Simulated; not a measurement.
# ZrIr2 (Fd-3m): relaxations under a series of pressures in Python

A script is to give relaxations under a series of pressures; the system is ZrIr2 (Fd-3m).

All numbers are computed with an electronic-structure code, driven from Python. Level of theory: DFT PBEsol, plane waves, PAW.

## 1. Starting point

The structure is cubic, space group Fd-3m (No. 227). Conventional cell: a = 7.359 Å, b = 7.359 Å, c = 7.359 Å, α = 90.00°, β = 90.00°, γ = 90.00°. Zr (site symmetry -43m) has 12 Ir at 3.05 Å and 4 Zr at 3.19 Å in its first shell of neighbours. Around Ir (site symmetry -3m) lie 6 Ir at 2.60 Å and 6 Zr at 3.05 Å.

No structure file is read: the coordinates are typed or built in the script.

## 2. The script

The input, compress.py:

```python
'''Volume and enthalpy of ZrIr2 against pressure.'''

import dft
from ase import Atoms
import numpy as np
import pandas as pd

XC = 'PBEsol'
KGRID = (5, 5, 5)
SMEARING = 'fermi_dirac'

def edges_and_angles(cell):
    cell = np.asarray(cell)
    a, b, c = np.linalg.norm(cell, axis=1)
    cosines = cell[1] @ cell[2] / (b * c), cell[0] @ cell[2] / (a * c), cell[0] @ cell[1] / (a * b)
    return (a, b, c, *np.degrees(np.arccos(cosines)))

atoms = Atoms(
    ['Zr', 'Zr', 'Ir', 'Ir', 'Ir', 'Ir'],
    scaled_positions=[
        [0.0, 0.0, 0.0],
        [0.25, 0.25, 0.25],
        [0.625, 0.625, 0.625],
        [0.125, 0.625, 0.625],
        [0.625, 0.625, 0.125],
        [0.625, 0.125, 0.625],
    ],
    cell=[
        [0.0, 3.6795, 3.6795],
        [3.6795, 0.0, 3.6795],
        [3.6795, 3.6795, 0.0],
    ],
    pbc=True,
)
xtal = dft.Crystal.from_ase(atoms)

base = (
    xtal.calculation()
    .functional(XC)
    .pseudopotentials('paw')
    .basis(35 * dft.Ry)
    .kpoints(*KGRID)
    .occupations(SMEARING)
)

# H = F + PV, with 1 GPa A^3 = 1/160.21766 eV
rows = []
for pressure in [0, 5, 10, 20]:
    done = base.relax(cell=True, pressure=pressure, force_tolerance=0.03, max_steps=100).run(threads=1, pin='off')
    cell = done.lattice.cell_ang
    n_atoms = len(done.lattice.sites)
    volume = abs(np.linalg.det(cell)) / n_atoms
    enthalpy = done.report['free_energy_ev'] / n_atoms + pressure * volume / 160.21766
    rows.append((pressure, volume, enthalpy, *edges_and_angles(cell)))
    print(f'{pressure} GPa done: {volume:.4f} A^3/atom')

table = pd.DataFrame(rows, columns=['P_GPa', 'V_A3_atom', 'H_eV_atom', 'a', 'b', 'c', 'alpha', 'beta', 'gamma'])
print(table.round(4).to_string(index=False))
p, v = np.array([row[0] for row in rows], float), np.array([row[1] for row in rows])
print('mean bulk modulus between rows (GPa):', np.round(-np.diff(p) / np.diff(np.log(v)), 1))
```

## 3. What the engine is handed

The engine receives this input (first run):

```yaml
crystal:
  lattice:
    - [0.0, 3.6795, 3.6795]
    - [3.6795, 0.0, 3.6795]
    - [3.6795, 3.6795, 0.0]
  atoms:
    - { symbol: Zr, position: [0.0, 0.0, 0.0] }
    - { symbol: Zr, position: [0.25, 0.25, 0.25] }
    - { symbol: Ir, position: [0.625, 0.625, 0.625] }
    - { symbol: Ir, position: [0.1249999999999999, 0.625, 0.625] }
    - { symbol: Ir, position: [0.625, 0.625, 0.12500000000000003] }
    - { symbol: Ir, position: [0.6250000000000001, 0.12499999999999997, 0.625] }
basis:
  ecutwfc: 476.19925930478996
kpoints:
  mp_grid:
    grid: [5, 5, 5]
hamiltonian:
  xc: pbesol
  pseudopotentials:
    kind: paw
scf:
  occupations:
    method: fermi_dirac
relax:
  f_tol: 0.03
  max_steps: 100
  cell:
    p_target: 0.0
```

## 4. Launch

Run with:

```bash
python compress.py
```

Output:

```text
0 GPa done: 16.5211 A^3/atom
5 GPa done: 16.2269 A^3/atom
10 GPa done: 15.9651 A^3/atom
20 GPa done: 15.4960 A^3/atom
 P_GPa  V_A3_atom  H_eV_atom      a      b      c  alpha  beta  gamma
     0    16.5211 -9242.9363 5.1948 5.1948 5.1948   60.0  60.0   60.0
     5    16.2269 -9242.4255 5.1638 5.1638 5.1638   60.0  60.0   60.0
    10    15.9651 -9241.9232 5.1359 5.1359 5.1359   60.0  60.0   60.0
    20    15.4960 -9240.9418 5.0851 5.0851 5.0851   60.0  60.0   60.0
mean bulk modulus between rows (GPa): [278.3 307.4 335.3]
```

Wall time 63 s (1 thread of Arm Neoverse V2, shared host); peak memory 0.56 GiB.

## 5. What each run gave

One row for each of the 4 runs:

```
run  pressure asked (GPa)  energy from run 1 (meV/atom)  final volume (Å³/atom)  pressure (GPa)  SCF cycles in all  CPU time (s)
  1                     0                          0.00                   16.52           -0.03                 27            12
  2                     5                          4.50                   16.23            5.02                 34            15
  3                    10                         16.69                   15.97            9.96                 35            16
  4                    20                         60.14                   15.50           19.99                 38            18
```

Energies are free energies F = E - TS of the smeared occupations. 

## 6. How the relaxation of run 1 went

Step by step:

```
step  E - E(step 1) (eV/cell)  largest force component (eV/Å)  pressure (GPa)  volume (Å³)
   1                   0.0000                          0.0000           -1.38        99.63
   2                   0.0069                          0.0000            2.96        98.06
   3                  -0.0024                          0.0000           -0.03        99.13
   4                  -0.0022                          0.0000           -0.03        99.13
```

Step 1 is the start. Step 4 repeats the geometry before it on a plane-wave basis chosen anew for that cell, so its energy need not be comparable with the rows above. Step 2 was tried and not accepted.

Lengths and angles in the start's conventional setting:

«Before» is this run's own start.

|  | before | after | change |
| --- | --- | --- | --- |
| a (Å) | 7.359 | 7.347 | -0.2 % |
| b (Å) | 7.359 | 7.347 | -0.2 % |
| c (Å) | 7.359 | 7.347 | -0.2 % |
| volume (Å³/atom) | 16.61 | 16.52 | -0.5 % |
| shortest distance (Å) | 2.602 | 2.597 | -0.2 % |
| space group (0.01 Å) | Fd-3m | Fd-3m | same |

The run keeps the 48 symmetry operations of the start, so it could not have lowered the symmetry.

## 7. Path of the relaxation of run 4

The steps of the relaxation:

| step | energy from step 1 (eV/cell) | largest force component (eV/Å) | pressure (GPa) | volume (Å³) |
| --- | --- | --- | --- | --- |
| 1 | 0.0000 | 0.0000 | -1.38 | 99.63 |
| 2 | 1.9764 | 0.0000 | 54.39 | 85.76 |
| 3 | 0.2604 | 0.0000 | 16.84 | 93.81 |
| 4 | 0.3541 | 0.0000 | 19.92 | 93.00 |
| 5 | 0.3565 | 0.0000 | 20.00 | 92.98 |
| 6 | 0.3587 | 0.0000 | 19.99 | 92.98 |

Step 1 is the start. Step 6 repeats the geometry before it on a plane-wave basis chosen anew for that cell, so its energy need not be comparable with the rows above. Step 2 was tried and not accepted.

Lengths and angles in the start's conventional setting:

«Before» is this run's own start.

|  | before | after | change |
| --- | --- | --- | --- |
| a (Å) | 7.359 | 7.191 | -2.3 % |
| b (Å) | 7.359 | 7.191 | -2.3 % |
| c (Å) | 7.359 | 7.191 | -2.3 % |
| volume (Å³/atom) | 16.61 | 15.50 | -6.7 % |
| shortest distance (Å) | 2.602 | 2.543 | -2.3 % |
| space group (0.01 Å) | Fd-3m | Fd-3m | same |

Forces and stress were held to the start's 48 operations: a distortion of lower symmetry was not tested.

Under a set pressure the enthalpy E + pV is minimised, so E itself may rise.

## 8. Outcome

```
                                   quantity               value
bulk modulus between neighbouring pressures  278.3 to 335.3 GPa
                              runs compared                   4
                            range of energy      60.14 meV/atom
```

The crystal stiffens as it is compressed. The volume falls from 16.52 Å³ an atom at 0 GPa to 15.50 at 20 GPa, by 6.2 %. Between 0 and 5 GPa, -V dP/dV is about 278 GPa, a mean over that step. In run 1, over 1 move the cell shrank by 0.5 % in volume, and the space group stayed Fd-3m. In run 4, over 3 moves the cell shrank by 6.7 % in volume under the 20 GPa asked, and the space group stayed Fd-3m. Notes:
- The run is spin-unpolarised.
- At a fixed pressure a relaxation lowers the enthalpy F + PV, while F alone can rise.
- For a metal this k-point mesh is coarse: on a finer one energies can move by several to tens of meV an atom and pressures by half a GPa or more, differences at one mesh by less.
- Edges and angles that the script prints are those of the cell as typed, here a primitive one.
- Spin-orbit coupling, which matters for elements this heavy, is left out.
- Symmetry holds the cell in this phase, so another phase that may be stable under pressure is not reached.
